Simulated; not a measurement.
# Si2H3F3: one molecule under many settings

How do the results and run time of Si2H3F3 respond when the settings are drawn wide?

Program: an electronic-structure code, Gaussian basis. Level of theory: the settings change from run to run. These are calculated values, not measurements.

## 1. The molecule

An earlier PBE0-D4 in a triple-zeta def2 set relaxation fixed the geometry.

SMILES `F[SiH2][SiH](F)F`, 8 atoms, charge 0, spin multiplicity 1.

Atoms are counted from 1 here; the program's logs count them from 0.

Bond lengths: F1–Si2 1.604 Å, Si2–Si3 2.355 Å, Si2–H6 1.485 Å, Si2–H7 1.484 Å, Si3–F4 1.591 Å, Si3–F5 1.594 Å, Si3–H8 1.481 Å. Angles: F1–Si2–Si3 108.5°, F1–Si2–H6 108.2°, F1–Si2–H7 108.6°, Si3–Si2–H6 110.4°, Si3–Si2–H7 111.2°, H6–Si2–H7 109.9°, Si2–Si3–F4 109.8°, Si2–Si3–F5 107.5°, Si2–Si3–H8 116.5°, F4–Si3–F5 107.4°, F4–Si3–H8 107.5°, F5–Si3–H8 107.8°.

## 2. PBE/aug-pcseg-2

This run has multiplicity 3, D4 dispersion.

in.yaml

```yaml
crystal:
  periodic: [false, false, false]
  atoms:
    - {symbol: F, position_ang: [-2.172565, 0.648803, -0.087723]}
    - {symbol: Si, position_ang: [-0.614950, 1.005687, 0.054083]}
    - {symbol: Si, position_ang: [0.619279, -0.998510, -0.024056]}
    - {symbol: F, position_ang: [0.517362, -1.637983, -1.477730]}
    - {symbol: F, position_ang: [2.149198, -0.630389, 0.227285]}
    - {symbol: H, position_ang: [-0.412001, 1.688004, 1.357204]}
    - {symbol: H, position_ang: [-0.233426, 1.913149, -1.056302]}
    - {symbol: H, position_ang: [0.239203, -2.045861, 0.951339]}
basis:
  gaussian: {orbitals: aug-pcseg-2}
magnetization: {spin_polarized: true, initial_magnetization: 2}
hamiltonian: {xc: {name: PBE}, dispersion: d4}
output: {forces: true}
```

Run with:

```sh
dft run in.yaml --threads 4 --pin off --events-out ev --progress --plain --max-ram 10444MiB
```

Output:

```text
Functional definition: PBE
  name "PBE"
  cite "Perdew, Burke & Ernzerhof, Phys. Rev. Lett. 77, 3865 (1996) doi:10.1103/PhysRevLett.77.3865"
  parent pbe
  parameter kappa = 0.804
  parameter beta = 0.06672455060314922
  exchange = pbe_x(kappa = kappa, mu = beta*pi^2/3)
  correlation = pbe_c(beta = beta)
1440 factors; their error is unknown
mean field evaluation 1: about -23939.1230 eV, gradient 3.9e1 eV
mean field evaluation 2: about -23915.4336 eV, gradient 9.4e1 eV
mean field evaluation 4: about -23943.4265 eV, gradient 6.8e0 eV
mean field evaluation 8: about -23943.5679 eV, gradient 2.5e-1 eV
mean field evaluation 16: about -23943.5343 eV, gradient 4.9e-4 eV
mean field evaluation 32: about -23941.7584 eV, gradient 3.3e0 eV
mean field -23943.53428437 eV, -879.9086554401 hartree, gradient 3.9e-5 eV, S^2 2.002639; 5 other end points of the search recorded, 0 dependent functions left out
the calculation of the forces begins
reference -23943.53438827 eV, -879.9086592584 hartree; 30, 28 occupied and 277, 279 virtual orbitals, 1440 factors
Total energy: -23943.69597162 eV, -879.9145973371 hartree
Atom 0 at    -2.172565     0.648803    -0.087723 Å, force    -0.838413    -0.131147    -0.128992 eV/Å
Atom 1 at    -0.614950     1.005687     0.054083 Å, force     0.234708     1.135956     0.243584 eV/Å
Atom 2 at     0.619279    -0.998510    -0.024056 Å, force    -0.113399    -0.253791    -0.025914 eV/Å
Atom 3 at     0.517362    -1.637983    -1.477730 Å, force     0.122798     0.063610    -0.529706 eV/Å
Atom 4 at     2.149198    -0.630389     0.227285 Å, force     0.602125    -0.111608     0.031724 eV/Å
Atom 5 at    -0.412001     1.688004     1.357204 Å, force     0.021968    -0.407542     0.423359 eV/Å
Atom 6 at    -0.233426     1.913149    -1.056302 Å, force     0.036180    -0.309725    -0.512984 eV/Å
Atom 7 at     0.239203    -2.045861     0.951339 Å, force    -0.065968     0.014248     0.498929 eV/Å
Dipole moment:     0.063838    -0.016673     0.179231 e Å
```

Wall time 11 s (4 threads of AMD EPYC 7B13, shared host); peak memory 0.75 GiB.

Largest force 1.185 eV/Å, dipole 0.92 D, ⟨S²⟩ 2.003.

## 3. B97/cc-pVTZ-DK

Edit in.yaml of step 2 so:

```diff
@@ -12,5 +12,3 @@
 basis:
-  gaussian: {orbitals: aug-pcseg-2}
-magnetization: {spin_polarized: true, initial_magnetization: 2}
-hamiltonian: {xc: {name: PBE}, dispersion: d4}
-output: {forces: true}
+  gaussian: {orbitals: cc-pVTZ-DK}
+hamiltonian: {xc: {name: B97}}
```

The command is unchanged.

Output:

```text
Functional definition: B97
  name "B97"
  cite "Becke, J. Chem. Phys. 107, 8554 (1997) doi:10.1063/1.475007"
  parameter cx = 0.1943
  parameter cx0 = 0.8094
  parameter cx1 = 0.5073
  parameter cx2 = 0.7481
  parameter css0 = 0.1737
  parameter css1 = 2.3487
  parameter css2 = -2.4868
  parameter cos0 = 0.9454
  parameter cos1 = 0.7471
  parameter cos2 = -4.5961
  exchange = spin_sum(e_x_unif_s*poly(b97_u_x, cx0, cx1, cx2)) + cx*exact_x
  correlation = spin_sum(e_c_pw_same_spin*poly(b97_u_same, css0, css1, css2))
      + integral(e_c_pw_opposite_spin*poly(b97_u_opposite, cos0, cos1, cos2))
1188 factors; their error is unknown
mean field evaluation 1: about -23994.8494 eV, gradient 5.3e1 eV
mean field evaluation 2: about -23988.2221 eV, gradient 8.9e1 eV
mean field evaluation 4: about -23998.5670 eV, gradient 1.5e0 eV
mean field evaluation 8: about -23998.5939 eV, gradient 3.7e-2 eV
mean field -23998.59392226 eV, -881.9320598117 hartree, gradient 2.8e-5 eV, S^2 0.000000; 0 other end points of the search recorded, 0 dependent functions left out
reference -23998.59394649 eV, -881.9320607024 hartree; 29, 29 occupied and 171, 171 virtual orbitals, 1188 factors
Total energy: -23998.59394649 eV, -881.9320607024 hartree
Relativity: scalar
```

It took 2.8 s on 4 threads of AMD EPYC 7B13, shared host; peak memory 0.41 GiB.

## 4. wB97/def2-TZVP

Edit in.yaml of step 3 so:

```diff
@@ -12,3 +12,3 @@
 basis:
-  gaussian: {orbitals: cc-pVTZ-DK}
-hamiltonian: {xc: {name: B97}}
+  gaussian: {orbitals: def2-TZVP}
+hamiltonian: {xc: {name: wB97}}
```

The command is unchanged.

Output:

```text
Functional definition: wB97
  name "wB97"
  cite "Chai & Head-Gordon, J. Chem. Phys. 128, 084106 (2008) doi:10.1063/1.2834918"
  cite "Becke, J. Chem. Phys. 107, 8554 (1997) doi:10.1063/1.475007"
  parameter omega = 0.4/bohr
  parameter cx1 = 1.13116
  parameter cx2 = -2.74915
  parameter cx3 = 12.0900
  parameter cx4 = -5.71642
  parameter css1 = -2.55352
  parameter css2 = 11.8926
  parameter css3 = -26.9452
  parameter css4 = 17.0927
  parameter cos1 = 3.99051
  parameter cos2 = -17.0066
  parameter cos3 = 1.07292
  parameter cos4 = 8.88211
  # The coefficients of nought are those of the uniform gas.
  exchange = spin_sum(e_x_unif_sr(omega)*poly(b97_u_x, 1, cx1, cx2, cx3, cx4)) + exact_x_lr(omega)
  correlation = spin_sum(e_c_pw_same_spin*poly(b97_u_same, 1, css1, css2, css3, css4))
      + integral(e_c_pw_opposite_spin*poly(b97_u_opposite, 1, cos1, cos2, cos3, cos4))
1104 factors; their error is unknown
373 factors; integrals over basis functions are off by at most 1.7e-5 eV
mean field evaluation 1: about -23958.3512 eV, gradient 5.3e1 eV
mean field evaluation 2: about -23957.7448 eV, gradient 6.2e1 eV
mean field evaluation 4: about -23962.4556 eV, gradient 8.8e-1 eV
mean field evaluation 8: about -23962.4429 eV, gradient 1.9e-2 eV
mean field -23962.44294841 eV, -880.6035360270 hartree, gradient 6.7e-5 eV, S^2 0.000000; 0 other end points of the search recorded, 0 dependent functions left out
reference -23962.44293792 eV, -880.6035356414 hartree; 29, 29 occupied and 156, 156 virtual orbitals, 1104 factors
Total energy: -23962.44293792 eV, -880.6035356414 hartree
```

It took 3 s on 4 threads of AMD EPYC 7B13, shared host; peak memory 0.41 GiB.

## 5. r2SCANh/x2c-TZVPPall

Set apart from the defaults: charge +1, multiplicity 2, restricted open-shell orbitals, D3(BJ) dispersion.

Edit in.yaml of step 4 so:

```diff
@@ -12,3 +12,6 @@
 basis:
-  gaussian: {orbitals: def2-TZVP}
-hamiltonian: {xc: {name: wB97}}
+  gaussian: {orbitals: x2c-TZVPPall}
+total_charge: 1
+magnetization: {spin_polarized: false, initial_magnetization: 1}
+hamiltonian: {xc: {name: r2SCANh}, dispersion: d3bj}
+output: {forces: true}
```

Launched as before.

Output:

```text
Warning: the engine holds no damping parameters fitted to this dispersion correction and functional, so the run takes those fitted to r2scanh beside the three-body term, which d3bj leaves out (hamiltonian.dispersion, under Limitations)
Functional definition: r2SCANh
  name "r2SCANh"
  cite "Bursch, Neugebauer, Ehlert & Grimme, J. Chem. Phys. 156, 134105 (2022) doi:10.1063/5.0086040"
  cite "Furness, Kaplan, Ning, Perdew & Sun, J. Phys. Chem. Lett. 11, 8208 (2020) doi:10.1021/acs.jpclett.0c02405"
  cite "Furness, Kaplan, Ning, Perdew & Sun, J. Phys. Chem. Lett. 11, 9248 (2020) doi:10.1021/acs.jpclett.0c03077"
  parent r2scan
  parameter a = 0.1
  parameter k0 = 0.174
  parameter k1 = 0.065
  parameter a1 = 4.9479
  exchange = (1 - a)*r2scan_x(k0 = k0, k1 = k1, a1 = a1) + a*exact_x
  correlation = r2scan_c
1249 factors; their error is unknown
mean field evaluation 1: about -23976.1424 eV, gradient 9.3e1 eV
mean field evaluation 2: about -23915.5471 eV, gradient 2.1e2 eV
mean field evaluation 4: about -23987.7733 eV, gradient 1.1e1 eV
mean field evaluation 8: about -23988.0289 eV, gradient 2.8e-1 eV
mean field evaluation 16: about -23988.0344 eV, gradient 1.5e-3 eV
mean field evaluation 32: about -23969.4139 eV, gradient 4.5e1 eV
mean field -23988.03437697 eV, -881.5440036801 hartree, gradient 4.9e-6 eV, S^2 0.750000; 0 other end points of the search recorded, 0 dependent functions left out
the calculation of the forces begins
reference -23988.03438813 eV, -881.5440040903 hartree; 29, 28 occupied and 190, 191 virtual orbitals, 1249 factors
Total energy: -23988.07878375 eV, -881.5456355991 hartree
Relativity: scalar
Atom 0 at    -2.172565     0.648803    -0.087723 Å, force     1.502002    -0.243100     0.072771 eV/Å
Atom 1 at    -0.614950     1.005687     0.054083 Å, force    -2.966308     2.781878     0.113269 eV/Å
Atom 2 at     0.619279    -0.998510    -0.024056 Å, force     3.281282    -2.786465    -1.581350 eV/Å
Atom 3 at     0.517362    -1.637983    -1.477730 Å, force    -0.371665     0.984113     1.170074 eV/Å
Atom 4 at     2.149198    -0.630389     0.227285 Å, force    -1.572502     0.276405    -0.065850 eV/Å
Atom 5 at    -0.412001     1.688004     1.357204 Å, force     0.307638    -0.648690     0.247722 eV/Å
Atom 6 at    -0.233426     1.913149    -1.056302 Å, force     0.368276    -0.605739    -0.342978 eV/Å
Atom 7 at     0.239203    -2.045861     0.951339 Å, force    -0.548723     0.241597     0.386341 eV/Å
Dipole moment:    -0.084495     0.317485     0.446960 e Å
```

It took 10 s on 4 threads of AMD EPYC 7B13, shared host; peak memory 1 GiB.

Largest force 4.586 eV/Å.

## 6. B3LYP/aug-cc-pVDZ

Set apart from the defaults: coordinates scaled by 1.25, finite nuclei, D3(BJ) dispersion.

in.yaml

```yaml
crystal:
  periodic: [false, false, false]
  atoms:
    - {symbol: F, position_ang: [-2.715707, 0.811004, -0.109654]}
    - {symbol: Si, position_ang: [-0.768687, 1.257109, 0.067604]}
    - {symbol: Si, position_ang: [0.774098, -1.248138, -0.030070]}
    - {symbol: F, position_ang: [0.646702, -2.047479, -1.847163]}
    - {symbol: F, position_ang: [2.686498, -0.787986, 0.284107]}
    - {symbol: H, position_ang: [-0.515001, 2.110005, 1.696505]}
    - {symbol: H, position_ang: [-0.291783, 2.391436, -1.320378]}
    - {symbol: H, position_ang: [0.299003, -2.557326, 1.189174]}
basis:
  gaussian: {orbitals: aug-cc-pVDZ, nuclear_model: gaussian}
hamiltonian: {xc: {name: B3LYP}, dispersion: d3bj}
output: {forces: true}
```

Same command.

Output:

```text
Functional definition: B3LYP
  name "B3LYP"
  cite "Stephens, Devlin, Chabalowski & Frisch, J. Phys. Chem. 98, 11623 (1994) doi:10.1021/j100096a001"
  cite "Becke, Phys. Rev. A 38, 3098 (1988) doi:10.1103/PhysRevA.38.3098"
  cite "Lee, Yang & Parr, Phys. Rev. B 37, 785 (1988) doi:10.1103/PhysRevB.37.785"
  cite "Vosko, Wilk & Nusair, Can. J. Phys. 58, 1200 (1980) doi:10.1139/p80-159"
  parameter a0 = 0.2
  parameter ax = 0.72
  parameter ac = 0.81
  exchange = (1 - a0 - ax)*slater_x + ax*b88_x + a0*exact_x
  correlation = (1 - ac)*vwn_rpa_c + ac*lyp_c
1436 factors; integrals over basis functions are off by at most 9.1e-4 eV
mean field evaluation 1: about -23947.1775 eV, gradient 6.5e1 eV
mean field evaluation 2: about -23864.8606 eV, gradient 2.2e2 eV
mean field evaluation 4: about -23954.3712 eV, gradient 1.7e1 eV
mean field evaluation 8: about -23954.8867 eV, gradient 7.2e-1 eV
mean field evaluation 16: about -23954.8884 eV, gradient 8.6e-5 eV
mean field -23954.88836970 eV, -880.3259103801 hartree, gradient 1.5e-5 eV, S^2 0.000000; 0 other end points of the search recorded, 0 dependent functions left out
the calculation of the forces begins
reference -23954.88875192 eV, -880.3259244264 hartree; 29, 29 occupied and 121, 121 virtual orbitals, 1436 factors
Total energy: -23955.19056509 eV, -880.3370158558 hartree
Atom 0 at    -2.715707     0.811004    -0.109654 Å, force     4.338924     0.928167     0.415234 eV/Å
Atom 1 at    -0.768687     1.257109     0.067604 Å, force    -1.731623     0.758190    -0.173492 eV/Å
Atom 2 at     0.774098    -1.248138    -0.030070 Å, force     1.831186    -1.102997    -1.287803 eV/Å
Atom 3 at     0.646702    -2.047479    -1.847163 Å, force     0.344860     1.824075     4.112117 eV/Å
Atom 4 at     2.686498    -0.787986     0.284107 Å, force    -4.268489    -1.017241    -0.727197 eV/Å
Atom 5 at    -0.515001     2.110005     1.696505 Å, force    -0.505972    -1.465361    -2.528976 eV/Å
Atom 6 at    -0.291783     2.391436    -1.320378 Å, force    -0.865411    -1.895119     2.147275 eV/Å
Atom 7 at     0.299003    -2.557326     1.189174 Å, force     0.856524     1.970286    -1.957158 eV/Å
Dipole moment:    -0.076235     0.422193     0.521844 e Å
```

Wall time 2.5 s (4 threads of AMD EPYC 7B13, shared host); peak memory 0.41 GiB.

Largest force 4.512 eV/Å, dipole 3.24 D.

[end of part 1 of 2]
